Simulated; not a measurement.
# Ba: energies, forces and stress near the listed structure

A set of self-consistent runs on Ba under random distortions, further strains and shifts, swapped elements, distortions that keep the symmetry, to map its energy surface near the listed cell.

Program: an electronic-structure code. Level of theory: DFT PBE, scalar-relativistic, plane waves, PAW. These are calculated values, not measurements.

## 1. The structure to begin with

Symmetry: Pm-3m, No. 221, cubic system. Conventional cell: a = 3.918 Å, b = 3.918 Å, c = 3.918 Å, α = 90.00°, β = 90.00°, γ = 90.00°. Around Ba (site symmetry m-3m) lie 6 Ba at 3.92 Å.

Coordinates:

```cif
data_structure
_symmetry_space_group_name_H-M 'P 1'
_symmetry_Int_Tables_number 1
_cell_length_a 3.9177
_cell_length_b 3.9177
_cell_length_c 3.9177
_cell_angle_alpha 90.000
_cell_angle_beta 90.000
_cell_angle_gamma 90.000
_cell_volume 60.13
loop_
_atom_site_label
_atom_site_type_symbol
_atom_site_fract_x
_atom_site_fract_y
_atom_site_fract_z
_atom_site_occupancy
Ba1 Ba 0.00000 0.00000 0.00000 1
```

The structure comes from the Materials Project (structure only).

## 2. A change within a subgroup

The change: strain xx, yy, zz, yz, xz, xy = -0.6, -0.6, -2.1, +0.0, +0.0, -0.8 %.

Input file input.yaml:

```yaml
crystal:
  lattice:
    - [3.8942504124, -0.0311850316, -0.0019588588]
    - [-0.0311850316, 3.8942504124, 0.0019588588]
    - [-0.0019588588, 0.0019588588, 3.8354846493]
  atoms:
    - { symbol: Ba, position: [0.0, 0.0, 0.0] }
basis:
  ecutwfc: 420
kpoints:
  mp_grid: { grid: [10, 10, 10] }
hamiltonian:
  xc: pbe
scf:
  occupations: { method: gaussian, width: 0.1 }
output:
  forces: true
  stress: true
  eigenvalues: true
```

Launch:

```bash
> dft run input.yaml --threads 1 --pin off --max-ram 1331MiB --backend cpu --events-out ev --progress --plain --runs-dir out
```

The program printed (excerpt; [...] marks lines left out):

```text
Warning: RAYON_NUM_THREADS=1 ignored (pool sized by the plan → 1); use --threads N
[...]
Pseudopotentials: kind: paw
Pseudopotential: Ba, paw, valence charge 10, recommended cutoff 420 eV (normal), Ba.paw
Functional definition: PBE
[...]
Crystal: 1 atoms, lattice volume = 58.162 Å³
Basis set: ecut = 420 eV, 1153 PW (Γ), exchange–correlation on 54×54×54 points (8 copies of the dense FFT grid, shifted against one another)
Bands: 9, of which v1, the nominal top of the filled ones, is band 5 counted from 1 (4 counted from 0)
Symmetry: 4 space group operations
Space group: C2/m (ITA 12), of the structure as read, at distance tolerance 3.9e-5 Å
k-points: 282 of 1000
[...]
SCF iter   1: F=—  HF=-5949.231221 eV  |F-HF|=—  |Δ(HF+E_count)|=         —  Δρ=1.89e-3  dr2=5.65e-3  ethr=1.77e-3  ⟨swp⟩=7.2  Hψ=24362  notcnv=0
[...]
SCF iter   6: F=-5949.230426 eV  HF=-5949.230426 eV  |F-HF|=1.06e-8  |Δ(HF+E_count)|=   1.16e-7  Δρ=4.66e-6  dr2=2.12e-8  ethr=1.00e-9  ⟨swp⟩=4.8  Hψ=17583  notcnv=0
[...]
SCF converged after 6 iterations
Free energy (F): -5949.230426 eV
[...]
E sigma→0 (E₀):  -5949.228208 eV
Entropy (-TS):   -0.004437 eV (-4.437 meV/atom)
Fermi energy:    6.397215 eV
[...]
--- Forces (eV/Å), atoms counted from 1 ---
  atom   1  Ba     0.00000000     0.00000000     0.00000000
[...]
--- Stress (GPa, compression-positive) ---
        0.294153      -0.098903      -0.005622
       -0.098903       0.294153       0.005622
       -0.005622       0.005622       0.779935
  P = ⅓ Tr σ = 0.4561 GPa (4.561 kbar)
--- Band table (eV; the first three rows and the last of 282) ---
  k-point 0: bands = ["-22.7061", "-7.5047", "-7.4992", "-7.4559", "3.8042", "6.3956", "6.4005", "11.4484", "11.5546"]
[...]
```

It took 21 s on 1 thread of an x86-64 CPU, shared host; peak memory 0.45 GiB.

## 3. A change within the space group

Against the listed cell: strain xx, yy, zz, yz, xz, xy = +3.8, +3.8, +3.8, +0.0, +0.0, +0.0 %.

Input file input.yaml:

```yaml
crystal:
  lattice:
    - [4.0678052995, 0.0, 0.0]
    - [0.0, 4.0678052995, 0.0]
    - [0.0, 0.0, 4.0678052995]
  atoms:
    - { symbol: Ba, position: [0.0, 0.0, 0.0] }
basis:
  ecutwfc: 420
kpoints:
  mp_grid: { grid: [12, 12, 12] }
hamiltonian:
  xc: pbe
scf:
  occupations: { method: gaussian, width: 0.1 }
output:
  forces: true
  stress: true
  eigenvalues: true
  populations: true
```

Launch:

```bash
> dft run input.yaml --threads 1 --pin off --max-ram 1331MiB --backend cpu --events-out ev --progress --plain --runs-dir out
```

The program printed (excerpt; [...] marks lines left out):

```text
Warning: RAYON_NUM_THREADS=1 ignored (pool sized by the plan → 1); use --threads N
[...]
[... 3 set-up lines as earlier in the session ...]
[...]
Crystal: 1 atoms, lattice volume = 67.310 Å³
Basis set: ecut = 420 eV, 1357 PW (Γ), exchange–correlation on 60×60×60 points (8 copies of the dense FFT grid, shifted against one another)
Bands: 9, of which v1, the nominal top of the filled ones, is band 5 counted from 1 (4 counted from 0)
Symmetry: 48 space group operations
Space group: Pm-3m (ITA 221), of the structure as read, at distance tolerance 4.1e-5 Å
k-points: 84 of 1728
[...]
SCF iter   1: F=—  HF=-5949.227769 eV  |F-HF|=—  |Δ(HF+E_count)|=         —  Δρ=1.53e-3  dr2=4.65e-3  ethr=1.77e-3  ⟨swp⟩=7.4  Hψ=7354  notcnv=0
[...]
SCF iter   6: F=-5949.226958 eV  HF=-5949.226958 eV  |F-HF|=1.45e-8  |Δ(HF+E_count)|=   2.67e-7  Δρ=5.17e-6  dr2=2.35e-8  ethr=1.00e-9  ⟨swp⟩=7.1  Hψ=5218  notcnv=0
[...]
SCF converged after 6 iterations
Free energy (F): -5949.226958 eV
[...]
E sigma→0 (E₀):  -5949.225695 eV
Entropy (-TS):   -0.002526 eV (-2.526 meV/atom)
Fermi energy:    5.300967 eV
[...]
--- Forces (eV/Å), atoms counted from 1 ---
  atom   1  Ba     0.00000000     0.00000000    -0.00000000
[...]
--- Stress (GPa, compression-positive) ---
       -0.587327      -0.000000      -0.000000
       -0.000000      -0.587327       0.000000
        0.000000       0.000000      -0.587327
  P = ⅓ Tr σ = -0.5873 GPa (-5.873 kbar)
--- Band table (eV; the first three rows and the last of 84) ---
  k-point 0: bands = ["-23.9708", "-8.8755", "-8.8755", "-8.8755", "2.7380", "5.3809", "5.3809", "9.7417", "9.7417"]
[...]
--- Löwdin populations: 1 site ---
  site symbol       q [e]
     0     Ba      9.1095
  spilling = 0.089049 (of n_electrons = 10.000000)
```

It took 9.5 s on 1 thread of an x86-64 CPU, shared host; peak memory 0.36 GiB.

Per atom:

| atom | Löwdin electrons |
| --- | --- |
| Ba1 | 9.11 |

The Löwdin counts miss 0.89 of the 10 electrons, which the atomic orbitals do not span, so they are no charges.

## 4. Substitution of an element, cell strained: Ba → Ca, first probe

The change: Ca takes all sites of Ba, and lengths are scaled by 0.891 as a first guess of the size; strain xx, yy, zz, yz, xz, xy = -2.8, -2.8, -2.8, +0.0, +0.0, +0.0 %.

Input file input.yaml:

```yaml
crystal:
  lattice:
    - [3.3951032045, 0.0, 0.0]
    - [0.0, 3.3951032045, 0.0]
    - [0.0, 0.0, 3.3951032045]
  atoms:
    - { symbol: Ca, position: [0.0, 0.0, 0.0] }
basis:
  ecutwfc: 420
kpoints:
  mp_grid: { grid: [6, 6, 6] }
hamiltonian:
  xc: pbe
scf:
  occupations: { method: gaussian, width: 0.1 }
output:
  forces: true
  stress: true
  eigenvalues: true
```

Launch:

```bash
> dft run input.yaml --threads 1 --pin off --max-ram 1331MiB --backend cpu --events-out ev --progress --plain --runs-dir out
```

The program printed (excerpt; [...] marks lines left out):

```text
[...]
SCF converged after 6 iterations
Free energy (F): -1816.452379 eV
[...]
E sigma→0 (E₀):  -1816.448879 eV
Entropy (-TS):   -0.007001 eV (-7.001 meV/atom)
Fermi energy:    5.180075 eV
[...]
--- Forces (eV/Å), atoms counted from 1 ---
  atom   1  Ca     0.00000000     0.00000000    -0.00000000
[...]
--- Stress (GPa, compression-positive) ---
        1.589854      -0.000000      -0.000000
       -0.000000       1.589854       0.000000
        0.000000       0.000000       1.589854
  P = ⅓ Tr σ = 1.5899 GPa (15.899 kbar)
--- Band table (eV; the first three rows and the last of 20) ---
  k-point 0: bands = ["-36.6807", "-17.5396", "-17.5396", "-17.5396", "1.4070", "6.1911", "6.1911", "9.7856", "9.7856"]
[...]
```

Wall time 1.9 s (1 thread of an x86-64 CPU, shared host); peak memory 0.27 GiB.

## 5. Substitution of an element, cell strained: Ba → Ca

Changes to input.yaml since step 4:

```diff
@@ -10,3 +10,3 @@
 kpoints:
-  mp_grid: { grid: [6, 6, 6] }
+  mp_grid: { grid: [12, 12, 12] }
 hamiltonian:
```

Launch:

```bash
> dft run input.yaml --threads 1 --pin off --max-ram 1331MiB --backend cpu --events-out ev --progress --plain --runs-dir out
```

The program printed (excerpt; [...] marks lines left out):

```text
Warning: RAYON_NUM_THREADS=1 ignored (pool sized by the plan → 1); use --threads N
[...]
[... 1 set-up line as earlier in the session ...]
Pseudopotential: Ca, paw, valence charge 10, recommended cutoff 420 eV (normal), Ca.paw
[... 1 set-up line as earlier in the session ...]
[...]
Crystal: 1 atoms, lattice volume = 39.134 Å³
Basis set: ecut = 420 eV, 751 PW (Γ), exchange–correlation on 48×48×48 points (8 copies of the dense FFT grid, shifted against one another)
Bands: 9, of which v1, the nominal top of the filled ones, is band 5 counted from 1 (4 counted from 0)
[... 1 set-up line as earlier in the session ...]
Space group: Pm-3m (ITA 221), of the structure as read, at distance tolerance 3.4e-5 Å
k-points: 84 of 1728
[...]
SCF iter   1: F=—  HF=-1816.453583 eV  |F-HF|=—  |Δ(HF+E_count)|=         —  Δρ=1.36e-3  dr2=1.09e-3  ethr=1.77e-3  ⟨swp⟩=5.9  Hψ=6096  notcnv=0
[...]
SCF iter   6: F=-1816.453759 eV  HF=-1816.453759 eV  |F-HF|=6.79e-10  |Δ(HF+E_count)|=   2.42e-8  Δρ=2.32e-6  dr2=1.72e-9  ethr=6.41e-10  ⟨swp⟩=2.1  Hψ=2362  notcnv=0
[...]
SCF converged after 6 iterations
Free energy (F): -1816.453759 eV
[...]
E sigma→0 (E₀):  -1816.452081 eV
Entropy (-TS):   -0.003355 eV (-3.355 meV/atom)
Fermi energy:    5.394491 eV
[...]
--- Forces (eV/Å), atoms counted from 1 ---
  atom   1  Ca     0.00000000    -0.00000000     0.00000000
[...]
--- Stress (GPa, compression-positive) ---
        1.310659       0.000000       0.000000
        0.000000       1.310659       0.000000
        0.000000       0.000000       1.310659
  P = ⅓ Tr σ = 1.3107 GPa (13.107 kbar)
--- Band table (eV; the first three rows and the last of 84) ---
  k-point 0: bands = ["-36.6508", "-17.5116", "-17.5116", "-17.5116", "1.4105", "6.2092", "6.2092", "9.8067", "9.8067"]
[...]
```

Run time: 3.9 s. Hardware: 1 thread of an x86-64 CPU, shared host; peak memory 0.31 GiB.

## 6. Random moves and strain, cell strained

The change: strain xx, yy, zz, yz, xz, xy = -3.7, -3.1, -2.9, -0.3, +0.0, +0.0 %.

Input file input.yaml:

```yaml
crystal:
  lattice:
    - [3.7709206643, 0.0019588588, 0.0010186066]
    - [0.0019588588, 3.7978745609, -0.0116356211]
    - [0.0010186066, -0.0116356211, 3.8026933535]
  atoms:
    - { symbol: Ba, position: [0.0, 0.0, 0.0] }
basis:
  ecutwfc: 420
kpoints:
  mp_grid: { grid: [10, 10, 10] }
hamiltonian:
  xc: pbe
scf:
  occupations: { method: gaussian, width: 0.1 }
output:
  forces: true
  stress: true
  eigenvalues: true
```

Launch:

```bash
> dft run input.yaml --threads 1 --pin off --max-ram 1331MiB --backend cpu --events-out ev --progress --plain --runs-dir out
```

The program printed (excerpt; [...] marks lines left out):

```text
Warning: RAYON_NUM_THREADS=1 ignored (pool sized by the plan → 1); use --threads N
[...]
[... 3 set-up lines as earlier in the session ...]
[...]
Crystal: 1 atoms, lattice volume = 54.460 Å³
Basis set: ecut = 420 eV, 1037 PW (Γ), exchange–correlation on 54×54×54 points (8 copies of the dense FFT grid, shifted against one another)
Bands: 9, of which v1, the nominal top of the filled ones, is band 5 counted from 1 (4 counted from 0)
Symmetry: 2 space group operations
Space group: P-1 (ITA 2), of the structure as read, at distance tolerance 3.8e-5 Å
k-points: 504 of 1000
[...]
SCF iter   1: F=—  HF=-5949.213445 eV  |F-HF|=—  |Δ(HF+E_count)|=         —  Δρ=2.03e-3  dr2=5.43e-3  ethr=1.77e-3  ⟨swp⟩=7.3  Hψ=43670  notcnv=0
[...]
SCF iter   6: F=-5949.212944 eV  HF=-5949.212944 eV  |F-HF|=1.19e-9  |Δ(HF+E_count)|=   3.07e-7  Δρ=3.04e-6  dr2=6.16e-9  ethr=1.00e-9  ⟨swp⟩=7.2  Hψ=32703  notcnv=0
[...]
SCF converged after 6 iterations
Free energy (F): -5949.212944 eV
[...]
E sigma→0 (E₀):  -5949.210454 eV
Entropy (-TS):   -0.004979 eV (-4.979 meV/atom)
Fermi energy:    6.935060 eV
[...]
--- Forces (eV/Å), atoms counted from 1 ---
  atom   1  Ba     0.00000000     0.00000000     0.00000000
[...]
--- Stress (GPa, compression-positive) ---
        1.293131       0.006935       0.003656
        0.006935       1.052845      -0.040855
        0.003656      -0.040855       1.010165
  P = ⅓ Tr σ = 1.1187 GPa (11.187 kbar)
--- Band table (eV; the first three rows and the last of 504) ---
  k-point 0: bands = ["-22.0992", "-6.8154", "-6.8103", "-6.7855", "4.3507", "6.8957", "6.8969", "12.3706", "12.4256"]
[...]
```

Wall time 35 s (1 thread of an x86-64 CPU, shared host); peak memory 0.54 GiB.

(Continued in part 2 of 2.)
